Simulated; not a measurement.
# BiTeBr: energies, forces and stress near the listed structure, part 2 of 2

A set of self-consistent runs on BiTeBr under moves of single atoms, random distortions, further strains and shifts, distortions that keep the symmetry, other functionals, to map its energy surface near the listed cell.

DFT PBE, scalar-relativistic, plane waves, PAW.

### 6 Functional and cell changed: r2SCAN

Against the listed cell: strain xx, yy, zz, yz, xz, xy = -3.3, -3.3, -3.3, +0.0, +0.0, +0.0 %.

input.yaml reads:

```yaml
crystal:
  lattice:
    - [4.1668472694, 0.0, 0.0]
    - [-2.0834236347, 3.6085955889, 0.0]
    - [0.0, 0.0, 6.5822316932]
  atoms:
    - { symbol: Bi, position: [0.0, 0.0, 0.00614795] }
    - { symbol: Te, position: [0.33333333, 0.66666667, 0.26093199] }
    - { symbol: Br, position: [0.66666667, 0.33333333, 0.73292006] }
basis:
  ecutwfc: 500
kpoints:
  mp_grid: { grid: [9, 9, 4] }
hamiltonian:
  xc: r2scan
scf:
  occupations: { method: gaussian, width: 0.02 }
output:
  forces: true
  stress: true
  eigenvalues: true
```

The run is started by

```console
$ dft run input.yaml --threads 1 --pin off --max-ram 1331MiB --backend cpu --events-out ev --progress --plain --runs-dir out
```

Output, shortened:

```text
Warning: RAYON_NUM_THREADS=1 ignored (pool sized by the plan → 1); use --threads N
[...]
Pseudopotentials: kind: paw
Pseudopotential: Bi, paw, valence charge 15, recommended cutoff 500 eV (meta_gga), Bi.paw
Pseudopotential: Te, paw, valence charge 16, recommended cutoff 500 eV (meta_gga), Te.paw
Pseudopotential: Br, paw, valence charge 7, recommended cutoff 500 eV (meta_gga), Br.paw
Functional definition: r2SCAN
[...]
Crystal: 3 atoms, lattice volume = 98.974 Å³
Basis set: ecut = 500 eV, 2491 PW (Γ), exchange–correlation on 128×128×200 points (64 copies of the dense FFT grid, shifted against one another)
Bands: 23, of which v1, the nominal top of the filled ones, is band 19 counted from 1 (18 counted from 0)
Symmetry: 6 space group operations
Space group: P3m1 (ITA 156), of the structure as read, at distance tolerance 4.6e-5 Å
k-points: 43 of 324 (time reversal used)
[...]
SCF iter   1: F=—  HF=-22200.235785 eV  |F-HF|=—  |Δ(HF+E_count)|=         —  Δρ=3.71e-3  dr2=2.97e-2  dr2_τ=6.66e-3  ethr=1.77e-3  ⟨swp⟩=7.8  Hψ=5515  notcnv=0
[...]
SCF iter   6: F=-22200.250311 eV  HF=-22200.250311 eV  |F-HF|=6.33e-9  |Δ(HF+E_count)|=   6.94e-7  Δρ=6.46e-6  dr2=8.00e-8  dr2_τ=2.12e-9  ethr=2.63e-10  ⟨swp⟩=8.0  Hψ=5657  notcnv=0
[...]
SCF converged after 6 iterations
Free energy (F): -22200.250311 eV
[...]
E sigma→0 (E₀):  -22200.250311 eV
Fermi energy:    7.627323 eV
[...]
--- Forces (eV/Å), atoms counted from 1 ---
  atom   1  Bi    -0.00000000    -0.00000000    -0.38117591
  atom   2  Te     0.00000000    -0.00000000     0.96136535
  atom   3  Br    -0.00000000     0.00000000    -0.58008400
[...]
--- Stress (GPa, compression-positive) ---
        5.570317       0.000000       0.000000
        0.000000       5.570317       0.000000
        0.000000      -0.000000       5.389305
  P = ⅓ Tr σ = 5.5100 GPa (55.100 kbar)
--- Band table (eV; the first three rows and the last of 43) ---
[... band rows left out ...]
[...]
```

It took 16 s on 1 thread of an x86-64 CPU, shared host; peak memory 0.64 GiB.

### 7 A random distortion, cell strained

What differs from the listed cell: strain xx, yy, zz, yz, xz, xy = +1.5, -0.1, +4.2, +3.0, +1.7, +2.0 %; atoms moved by 0.25 Å root mean square, at most 0.30 Å.

input.yaml reads:

```yaml
crystal:
  lattice:
    - [4.3756486079, 0.0883042193, 0.0736945901]
    - [-2.1113506067, 3.6846964087, 0.0751200508]
    - [0.1164129221, 0.2042331966, 7.0925423738]
  atoms:
    - { symbol: Bi, position: [0.0404021519, 0.0043753828, -0.0298829212] }
    - { symbol: Te, position: [0.3139646205, 0.683581423, 0.2573654787] }
    - { symbol: Br, position: [0.6456318879, 0.3120405148, 0.7725174425] }
basis:
  ecutwfc: 420
kpoints:
  mp_grid: { grid: [9, 9, 4] }
hamiltonian:
  xc: pbe
scf:
  occupations: { method: gaussian, width: 0.02 }
output:
  forces: true
  stress: true
  eigenvalues: true
```

The run is started by

```console
$ dft run input.yaml --threads 1 --pin off --max-ram 1331MiB --backend cpu --events-out ev --progress --plain --runs-dir out
```

Output, shortened:

```text
Warning: RAYON_NUM_THREADS=1 ignored (pool sized by the plan → 1); use --threads N
[...]
Pseudopotentials: kind: paw
Pseudopotential: Bi, paw, valence charge 15, recommended cutoff 420 eV (normal), Bi.paw
Pseudopotential: Te, paw, valence charge 16, recommended cutoff 420 eV (normal), Te.paw
Pseudopotential: Br, paw, valence charge 7, recommended cutoff 420 eV (normal), Br.paw
Functional definition: PBE
[...]
Crystal: 3 atoms, lattice volume = 115.545 Å³
Basis set: ecut = 420 eV, 2267 PW (Γ), exchange–correlation on 60×60×96 points (8 copies of the dense FFT grid, shifted against one another)
Bands: 23, of which v1, the nominal top of the filled ones, is band 19 counted from 1 (18 counted from 0)
Symmetry: 1 space group operations
Space group: P1 (ITA 1), of the structure as read, at distance tolerance 4.9e-5 Å
k-points: 163 of 324 (time reversal used)
[...]
SCF iter   1: F=—  HF=-22160.473861 eV  |F-HF|=—  |Δ(HF+E_count)|=         —  Δρ=2.32e-3  dr2=1.27e-2  ethr=1.77e-3  ⟨swp⟩=7.6  Hψ=20115  notcnv=0
[...]
SCF iter   7: F=-22160.471543 eV  HF=-22160.471543 eV  |F-HF|=1.90e-8  |Δ(HF+E_count)|=   2.79e-7  Δρ=2.69e-6  dr2=1.07e-8  ethr=2.63e-10  ⟨swp⟩=6.9  Hψ=17906  notcnv=0
[...]
SCF converged after 7 iterations
Free energy (F): -22160.471543 eV
[...]
E sigma→0 (E₀):  -22160.471543 eV
Fermi energy:    6.097367 eV
[...]
--- Forces (eV/Å), atoms counted from 1 ---
  atom   1  Bi    -0.95470264    -0.25183857     2.85605286
  atom   2  Te     0.29631717    -0.54681178    -1.14070170
  atom   3  Br     0.65838366     0.79864913    -1.71536747
[...]
--- Stress (GPa, compression-positive) ---
        5.119936       0.706572      -0.395069
        0.706572       1.562148      -3.067781
       -0.395070      -3.067781       0.158876
  P = ⅓ Tr σ = 2.2803 GPa (22.803 kbar)
--- Band table (eV; the first three rows and the last of 163) ---
[... band rows left out ...]
[...]
```

It took 30 s on 1 thread of an x86-64 CPU, shared host; peak memory 0.67 GiB.

Sizes of the forces (eV/Å): Bi1 3.02, Te2 1.30, Br3 2.00.

### 8 A change within the space group

Against the listed cell: strain xx, yy, zz, yz, xz, xy = -3.2, -3.2, -1.7, +0.0, +0.0, +0.0 %; atoms moved by 0.06 Å root mean square, at most 0.08 Å.

input.yaml reads:

```yaml
crystal:
  lattice:
    - [4.1706828357, 0.0, 0.0]
    - [-2.0853414179, 3.6119172869, 0.0]
    - [0.0, 0.0, 6.6904072097]
  atoms:
    - { symbol: Bi, position: [0.0, 0.0, -0.0030491001] }
    - { symbol: Te, position: [0.33333333, 0.66666667, 0.2582451754] }
    - { symbol: Br, position: [0.66666667, 0.33333333, 0.7448039247] }
basis:
  ecutwfc: 420
kpoints:
  mp_grid: { grid: [9, 9, 4] }
hamiltonian:
  xc: pbe
scf:
  occupations: { method: gaussian, width: 0.02 }
output:
  forces: true
  stress: true
  eigenvalues: true
```

The run is started by

```console
$ dft run input.yaml --threads 1 --pin off --max-ram 1331MiB --backend cpu --events-out ev --progress --plain --runs-dir out
```

Output, shortened:

```text
Warning: RAYON_NUM_THREADS=1 ignored (pool sized by the plan → 1); use --threads N
[...]
Pseudopotentials: kind: paw
Pseudopotential: Bi, paw, valence charge 15, recommended cutoff 420 eV (normal), Bi.paw
Pseudopotential: Te, paw, valence charge 16, recommended cutoff 420 eV (normal), Te.paw
Pseudopotential: Br, paw, valence charge 7, recommended cutoff 420 eV (normal), Br.paw
Functional definition: PBE
[...]
Crystal: 3 atoms, lattice volume = 100.785 Å³
Basis set: ecut = 420 eV, 1961 PW (Γ), exchange–correlation on 60×60×90 points (8 copies of the dense FFT grid, shifted against one another)
Bands: 23, of which v1, the nominal top of the filled ones, is band 19 counted from 1 (18 counted from 0)
Symmetry: 6 space group operations
Space group: P3m1 (ITA 156), of the structure as read, at distance tolerance 4.7e-5 Å
k-points: 43 of 324 (time reversal used)
[...]
SCF iter   1: F=—  HF=-22160.967094 eV  |F-HF|=—  |Δ(HF+E_count)|=         —  Δρ=1.67e-3  dr2=4.56e-3  ethr=1.77e-3  ⟨swp⟩=7.6  Hψ=5197  notcnv=0
[...]
SCF iter   7: F=-22160.965745 eV  HF=-22160.965745 eV  |F-HF|=5.35e-9  |Δ(HF+E_count)|=   8.26e-8  Δρ=1.89e-6  dr2=3.62e-9  ethr=2.63e-10  ⟨swp⟩=5.9  Hψ=3999  notcnv=0
[...]
SCF converged after 7 iterations
Free energy (F): -22160.965745 eV
[...]
E sigma→0 (E₀):  -22160.965745 eV
Fermi energy:    7.395021 eV
[...]
--- Forces (eV/Å), atoms counted from 1 ---
  atom   1  Bi     0.00000000     0.00000000     0.46519148
  atom   2  Te     0.00000000    -0.00000000     0.60037659
  atom   3  Br    -0.00000000     0.00000000    -1.06558683
[...]
--- Stress (GPa, compression-positive) ---
        6.094863      -0.000000       0.000000
       -0.000000       6.094863      -0.000000
        0.000000      -0.000000       5.543278
  P = ⅓ Tr σ = 5.9110 GPa (59.110 kbar)
--- Band table (eV; the first three rows and the last of 43) ---
[... band rows left out ...]
[...]
```

Run time: 10 s. Hardware: 1 thread of an x86-64 CPU, shared host; peak memory 0.44 GiB.

### 9 Summary of results

This closing draws on all 2 parts.

```
step                                 case  energy (meV/atom)  pressure (GPa)  largest force (eV/Å)  gap on the mesh (eV)
   2           a change within a subgroup               +0.0            -2.0                  0.85                  1.29
   3              a single atom displaced              -28.5             1.0                  0.18                  1.29
   4      a change within the space group              +61.9            -3.8                  1.18                  1.20
   5  functional and cell changed: r2SCAN                n/a            -4.1                  1.00                  1.52
   6  functional and cell changed: r2SCAN                n/a             5.5                  0.96                  1.58
   7   a random distortion, cell strained             +213.3             2.3                  3.02                  0.76
   8      a change within the space group              +48.6             5.9                  1.07                  1.48
```

Energies are counted from step 2, with the smearing taken to zero. Other atoms or functionals have another zero of energy (n/a). 

Among the distorted cells of the listed formula and level the largest force, 3.02 eV/Å, acts on Bi1 in step 7. Among the distorted cells of the listed formula and level the gap runs from 0.76 eV to 1.48 eV. These runs have no spin-orbit coupling; with Bi, Te it would split and shift bands.

These are semilocal Kohn-Sham gaps, which aren't the measured quantity. Such gaps usually fall short of the measured ones; spin-orbit coupling, left out here, narrows gaps with Bi, Te, so the two errors partly cancel.
